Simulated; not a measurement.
# C₃H₅F₃O: a spread of methods and bases

Aim: run C₃H₅F₃O under a spread of inputs, and see what each costs and gives.

Program: an electronic-structure code, Gaussian basis. Level of theory: the settings change from run to run. These are calculated values, not measurements.

### 1 The geometry

An earlier PBE0-D4 in a triple-zeta def2 set relaxation fixed the geometry.

SMILES `COCC(F)(F)F`, 12 atoms, charge 0, spin multiplicity 1.

Atoms are counted from 1 here; the program's logs count them from 0.

Bond lengths: C1–O2 1.411 Å, C1–H8 1.094 Å, C1–H9 1.089 Å, C1–H10 1.098 Å, O2–C3 1.388 Å, C3–C4 1.519 Å, C3–H11 1.093 Å, C3–H12 1.098 Å, C4–F5 1.341 Å, C4–F6 1.341 Å, C4–F7 1.333 Å. Angles: O2–C1–H8 112.3°, O2–C1–H9 106.6°, O2–C1–H10 110.9°, H8–C1–H9 109.1°, H8–C1–H10 109.0°, H9–C1–H10 109.0°, C1–O2–C3 115.2°, O2–C3–C4 113.6°, O2–C3–H11 107.9°, O2–C3–H12 112.6°, C4–C3–H11 106.5°, C4–C3–H12 107.4°, H11–C3–H12 108.6°, C3–C4–F5 109.6°, C3–C4–F6 112.5°, C3–C4–F7 112.0°, F5–C4–F6 107.3°, F5–C4–F7 107.9° and more.

### 2 rPW86-PBE/aug-pcseg-2

This run has charge +1, multiplicity 2, density fitting with def2-universal-jkfit, high accuracy, the search for lower states set to light.

in.yaml

```yaml
crystal:
  periodic: [false, false, false]
  atoms:
    - {symbol: C, position_ang: [-0.224704, -1.504083, 0.825210]}
    - {symbol: O, position_ang: [0.794136, -0.546973, 0.631841]}
    - {symbol: C, position_ang: [0.682794, 0.208775, -0.527210]}
    - {symbol: C, position_ang: [-0.214085, 1.425178, -0.375946]}
    - {symbol: F, position_ang: [-0.186672, 2.147410, -1.505059]}
    - {symbol: F, position_ang: [-1.493021, 1.094579, -0.144230]}
    - {symbol: F, position_ang: [0.178568, 2.214462, 0.623701]}
    - {symbol: H, position_ang: [-1.188837, -1.042615, 1.056712]}
    - {symbol: H, position_ang: [0.085594, -2.122335, 1.666827]}
    - {symbol: H, position_ang: [-0.337944, -2.140351, -0.061890]}
    - {symbol: H, position_ang: [1.676755, 0.585927, -0.779254]}
    - {symbol: H, position_ang: [0.304315, -0.375272, -1.376703]}
basis:
  gaussian: {orbitals: aug-pcseg-2, fitting: {mean_field: def2-universal-jkfit}}
total_charge: 1
magnetization: {spin_polarized: true, initial_magnetization: 1}
hamiltonian: {xc: {name: rPW86-PBE}}
accuracy: high
scf: {lower_state_search: light}
output: {forces: true}
```

The run is started by

```bash
dft run in.yaml --threads 4 --pin off --events-out ev --progress --plain --max-ram 11315MiB
```

The log of the run (excerpt; [...] marks lines left out):

```text
Functional definition: rPW86-PBE
  name "rPW86-PBE"
  cite "Murray, Lee & Langreth, J. Chem. Theory Comput. 5, 2754 (2009) doi:10.1021/ct900365q"
  cite "Perdew, Burke & Ernzerhof, Phys. Rev. Lett. 77, 3865 (1996) doi:10.1103/PhysRevLett.77.3865"
  parent pbe
[...]
623 factors; integrals over basis functions are off by at most 1.0e0 eV
[...]
mean field -13409.39905758 eV, -492.7863261489 hartree, gradient 6.4e-8 eV, S^2 0.751847; 4 other end points of the search recorded, 0 dependent functions left out
[...]
reference -13409.39907772 eV, -492.7863268891 hartree; 29, 28 occupied and 408, 409 virtual orbitals, 623 factors
Total energy: -13409.39907772 eV, -492.7863268891 hartree
Atom 0 at    -0.224704    -1.504083     0.825210 Å, force     0.758157    -1.465185     0.557893 eV/Å
Atom 1 at     0.794136    -0.546973     0.631841 Å, force    -0.572009     0.213324     0.148128 eV/Å
Atom 2 at     0.682794     0.208775    -0.527210 Å, force     1.528647    -1.066023    -1.353752 eV/Å
Atom 3 at    -0.214085     1.425178    -0.375946 Å, force    -1.410637     2.566467     0.260778 eV/Å
Atom 4 at    -0.186672     2.147410    -1.505059 Å, force     0.427763    -0.352432    -0.538242 eV/Å
Atom 5 at    -1.493021     1.094579    -0.144230 Å, force    -0.558615    -0.853496     0.145670 eV/Å
Atom 6 at     0.178568     2.214462     0.623701 Å, force     0.590929     0.010466     0.596917 eV/Å
Atom 7 at    -1.188837    -1.042615     1.056712 Å, force    -0.422169     0.496114    -0.057216 eV/Å
Atom 8 at     0.085594    -2.122335     1.666827 Å, force    -0.028762     0.108707     0.220734 eV/Å
Atom 9 at    -0.337944    -2.140351    -0.061890 Å, force    -0.209509     0.184618    -0.288765 eV/Å
Atom 10 at     1.676755     0.585927    -0.779254 Å, force     0.152220     0.192064     0.194419 eV/Å
Atom 11 at     0.304315    -0.375272    -1.376703 Å, force    -0.256015    -0.034624     0.113436 eV/Å
Dipole moment:     0.246374    -1.289489     0.069134 e Å
```

Wall time 61 s (4 threads of Arm Neoverse V2, shared host); peak memory 2 GiB.

Largest force 2.940 eV/Å, ⟨S²⟩ 0.752.

### 3 RPBE/aug-pcseg-2

This run has D4 dispersion, the search for lower states set to light.

in.yaml, as its differences from that of step 2:

```diff
@@ -16,8 +16,4 @@
 basis:
-  gaussian: {orbitals: aug-pcseg-2, fitting: {mean_field: def2-universal-jkfit}}
-total_charge: 1
-magnetization: {spin_polarized: true, initial_magnetization: 1}
-hamiltonian: {xc: {name: rPW86-PBE}}
-accuracy: high
+  gaussian: {orbitals: aug-pcseg-2}
+hamiltonian: {xc: {name: RPBE}, dispersion: d4}
 scf: {lower_state_search: light}
-output: {forces: true}
```

Same command.

The log of the run:

```text
Functional definition: RPBE
  name "RPBE"
  cite "Hammer, Hansen & Nørskov, Phys. Rev. B 59, 7413 (1999) doi:10.1103/PhysRevB.59.7413"
  cite "Perdew, Burke & Ernzerhof, Phys. Rev. Lett. 77, 3865 (1996) doi:10.1103/PhysRevLett.77.3865"
  parameter kappa = 0.804
  parameter beta = 0.06672455060314922
  exchange = rpbe_x(kappa = kappa, mu = beta*pi^2/3)
  correlation = pbe_c(beta = beta)
1701 factors; their error is unknown
mean field evaluation 1: about -13385.0423 eV, gradient 6.9e1 eV
mean field evaluation 2: about -13369.1413 eV, gradient 1.1e2 eV
mean field evaluation 4: about -13394.5547 eV, gradient 7.2e0 eV
mean field evaluation 8: about -13394.6479 eV, gradient 3.1e-1 eV
mean field evaluation 16: about -13394.5638 eV, gradient 4.9e-4 eV
mean field -13394.56377079 eV, -492.2411394153 hartree, gradient 8.0e-5 eV, S^2 0.000000; 0 other end points of the search recorded, 0 dependent functions left out
reference -13394.56384024 eV, -492.2411419672 hartree; 29, 29 occupied and 408, 408 virtual orbitals, 1701 factors
Total energy: -13395.42254338 eV, -492.2726987257 hartree
```

Run time: 5.5 s. Hardware: 4 threads of Arm Neoverse V2, shared host; peak memory 0.91 GiB.

### 4 B2GP-PLYP/aug-cc-pVDZ

Set apart from the defaults: finite nuclei, relativity set to none.

in.yaml, as its differences from that of step 3:

```diff
@@ -16,4 +16,4 @@
 basis:
-  gaussian: {orbitals: aug-pcseg-2}
-hamiltonian: {xc: {name: RPBE}, dispersion: d4}
-scf: {lower_state_search: light}
+  gaussian: {orbitals: aug-cc-pVDZ, nuclear_model: gaussian}
+hamiltonian: {xc: {name: B2GP-PLYP}, pseudopotentials: {relativity: none}}
+output: {forces: true}
```

Launched as before.

The log of the run (excerpt; [...] marks lines left out):

```text
Functional definition: B2GP-PLYP
  name "B2GP-PLYP"
  cite "Karton, Tarnopolsky, Lamère, Schatz & Martin, J. Phys. Chem. A 112, 12868 (2008) doi:10.1021/jp801805p"
  cite "Becke, Phys. Rev. A 38, 3098 (1988) doi:10.1103/PhysRevA.38.3098"
  cite "Lee, Yang & Parr, Phys. Rev. B 37, 785 (1988) doi:10.1103/PhysRevB.37.785"
[...]
1981 factors; integrals over basis functions are off by at most 5.2e-4 eV
[...]
mean field -13364.57338246 eV, -491.1390129721 hartree, gradient 6.8e-6 eV, S^2 0.000000; 0 other end points of the search recorded, 0 dependent functions left out
7 core orbitals not correlated: weight in the atoms' cores, before any rotation towards them, 1.000 or more for the frozen orbitals, at most 0.000 for the correlated occupied ones
reference -13364.57353005 eV, -491.1390183960 hartree; 22, 22 occupied and 177, 177 virtual orbitals, 1981 factors
[...]
Atom 2 at     0.682794     0.208775    -0.527210 Å, force     0.015777     0.186243    -0.344843 eV/Å
Atom 3 at    -0.214085     1.425178    -0.375946 Å, force     0.347978    -0.515847    -0.017285 eV/Å
Atom 4 at    -0.186672     2.147410    -1.505059 Å, force     0.006773     0.372126    -0.563097 eV/Å
Atom 5 at    -1.493021     1.094579    -0.144230 Å, force    -0.636072    -0.164564     0.117262 eV/Å
Atom 6 at     0.178568     2.214462     0.623701 Å, force     0.191640     0.404798     0.496958 eV/Å
Atom 7 at    -1.188837    -1.042615     1.056712 Å, force    -0.113316     0.077680     0.021969 eV/Å
Atom 8 at     0.085594    -2.122335     1.666827 Å, force     0.052888    -0.077251     0.113231 eV/Å
Atom 9 at    -0.337944    -2.140351    -0.061890 Å, force     0.003024    -0.064818    -0.117170 eV/Å
Atom 10 at     1.676755     0.585927    -0.779254 Å, force     0.122964     0.048952    -0.017023 eV/Å
Atom 11 at     0.304315    -0.375272    -1.376703 Å, force    -0.061654    -0.072546    -0.084776 eV/Å
Dipole moment:     0.031847    -0.439830    -0.159344 e Å
```

It took 14 s on 4 threads of Arm Neoverse V2, shared host; peak memory 0.84 GiB.

Largest force 0.675 eV/Å, dipole 2.25 D.

### 5 wPBEh/def2-TZVPP

Options: multiplicity 3, a point charge of 1.00 e beside it, relativity set to scalar, the search for lower states set to off.

in.yaml, as its differences from that of step 4:

```diff
@@ -16,4 +16,6 @@
 basis:
-  gaussian: {orbitals: aug-cc-pVDZ, nuclear_model: gaussian}
-hamiltonian: {xc: {name: B2GP-PLYP}, pseudopotentials: {relativity: none}}
+  gaussian: {orbitals: def2-TZVPP, point_charges: [{charge: 1.00, position_ang: [4.271, -0.536, 0.732]}]}
+magnetization: {spin_polarized: true, initial_magnetization: 2}
+hamiltonian: {xc: {name: wPBEh}, pseudopotentials: {relativity: scalar}}
+scf: {lower_state_search: off}
 output: {forces: true}
```

The command is unchanged.

The log of the run (excerpt; [...] marks lines left out):

```text
Functional definition: wPBEh
  name "wPBEh"
  cite "Heyd, Scuseria & Ernzerhof, J. Chem. Phys. 118, 8207 (2003) doi:10.1063/1.1564060"
  cite "Krukau, Vydrov, Izmaylov & Scuseria, J. Chem. Phys. 125, 224106 (2006) doi:10.1063/1.2404663"
  cite "Heyd & Scuseria, J. Chem. Phys. 120, 7274 (2004) doi:10.1063/1.1668634"
  cite "Ernzerhof & Perdew, J. Chem. Phys. 109, 3313 (1998) doi:10.1063/1.476928"
  cite "Perdew, Burke & Ernzerhof, Phys. Rev. Lett. 77, 3865 (1996) doi:10.1103/PhysRevLett.77.3865"
  parent pbe
[...]
1454 factors; their error is unknown
111 factors; integrals over basis functions are off by at most 2.8e-7 eV
[...]
mean field -13385.66823187 eV, -491.9142343896 hartree, gradient 6.0e-6 eV, S^2 2.004945; 0 other end points of the search recorded, 0 dependent functions left out
[...]
Atom 4 at    -0.186672     2.147410    -1.505059 Å, force     0.114951    -0.447531     0.226268 eV/Å
Atom 5 at    -1.493021     1.094579    -0.144230 Å, force    -0.083608    -0.040169    -0.214661 eV/Å
Atom 6 at     0.178568     2.214462     0.623701 Å, force     0.224918    -0.040584    -0.121670 eV/Å
Atom 7 at    -1.188837    -1.042615     1.056712 Å, force    -0.113556     0.456352    -0.227039 eV/Å
Atom 8 at     0.085594    -2.122335     1.666827 Å, force     0.072293     0.221639     0.115333 eV/Å
Atom 9 at    -0.337944    -2.140351    -0.061890 Å, force    -0.121509     0.375511    -0.201007 eV/Å
Atom 10 at     1.676755     0.585927    -0.779254 Å, force     1.222717    -0.273394     0.716038 eV/Å
Atom 11 at     0.304315    -0.375272    -1.376703 Å, force    -0.285685    -0.010887     0.221869 eV/Å
Dipole moment:    -0.984375    -0.559025     0.117569 e Å
Checks for a lower state left out: stability, starts, cluster_reference, orbital_swaps, neighbouring_geometries, increment
```

Wall time 7.5 s (4 threads of Arm Neoverse V2, shared host); peak memory 1 GiB.

Largest force 2.414 eV/Å, dipole 5.47 D, ⟨S²⟩ 2.005.

### 6 B97/cc-pVTZ

in.yaml, as its differences from that of step 5:

```diff
@@ -16,6 +16,4 @@
 basis:
-  gaussian: {orbitals: def2-TZVPP, point_charges: [{charge: 1.00, position_ang: [4.271, -0.536, 0.732]}]}
-magnetization: {spin_polarized: true, initial_magnetization: 2}
-hamiltonian: {xc: {name: wPBEh}, pseudopotentials: {relativity: scalar}}
-scf: {lower_state_search: off}
+  gaussian: {orbitals: cc-pVTZ}
+hamiltonian: {xc: {name: B97}}
 output: {forces: true}
```

Launched as before.

The log of the run (excerpt; [...] marks lines left out):

```text
Functional definition: B97
  name "B97"
  cite "Becke, J. Chem. Phys. 107, 8554 (1997) doi:10.1063/1.475007"
[...]
      + integral(e_c_pw_opposite_spin*poly(b97_u_opposite, cos0, cos1, cos2))
1397 factors; their error is unknown
[...]
mean field -13390.57486798 eV, -492.0945499406 hartree, gradient 1.1e-5 eV, S^2 0.000000; 0 other end points of the search recorded, 0 dependent functions left out
[...]
reference -13390.57488917 eV, -492.0945507195 hartree; 29, 29 occupied and 251, 251 virtual orbitals, 1397 factors
Total energy: -13390.57488917 eV, -492.0945507195 hartree
Atom 0 at    -0.224704    -1.504083     0.825210 Å, force    -0.167264    -0.191837     0.075339 eV/Å
Atom 1 at     0.794136    -0.546973     0.631841 Å, force     0.235570    -0.010982     0.211275 eV/Å
Atom 2 at     0.682794     0.208775    -0.527210 Å, force     0.177706    -0.049243    -0.266085 eV/Å
Atom 3 at    -0.214085     1.425178    -0.375946 Å, force     0.024203    -0.003980    -0.017415 eV/Å
Atom 4 at    -0.186672     2.147410    -1.505059 Å, force     0.012092     0.214373    -0.343737 eV/Å
Atom 5 at    -1.493021     1.094579    -0.144230 Å, force    -0.391699    -0.094729     0.060967 eV/Å
Atom 6 at     0.178568     2.214462     0.623701 Å, force     0.128232     0.232185     0.301736 eV/Å
Atom 7 at    -1.188837    -1.042615     1.056712 Å, force    -0.031725    -0.015786     0.013850 eV/Å
Atom 8 at     0.085594    -2.122335     1.666827 Å, force    -0.001265    -0.025178     0.023360 eV/Å
Atom 9 at    -0.337944    -2.140351    -0.061890 Å, force    -0.017800    -0.036133    -0.016869 eV/Å
Atom 10 at     1.676755     0.585927    -0.779254 Å, force     0.026446    -0.003519    -0.010684 eV/Å
Atom 11 at     0.304315    -0.375272    -1.376703 Å, force     0.005504    -0.015170    -0.031737 eV/Å
Dipole moment:     0.032152    -0.405381    -0.143631 e Å
```

It took 8 s on 4 threads of Arm Neoverse V2, shared host; peak memory 0.88 GiB.

Largest force 0.408 eV/Å, dipole 2.07 D.

(Part 1 of 2 ends here.)
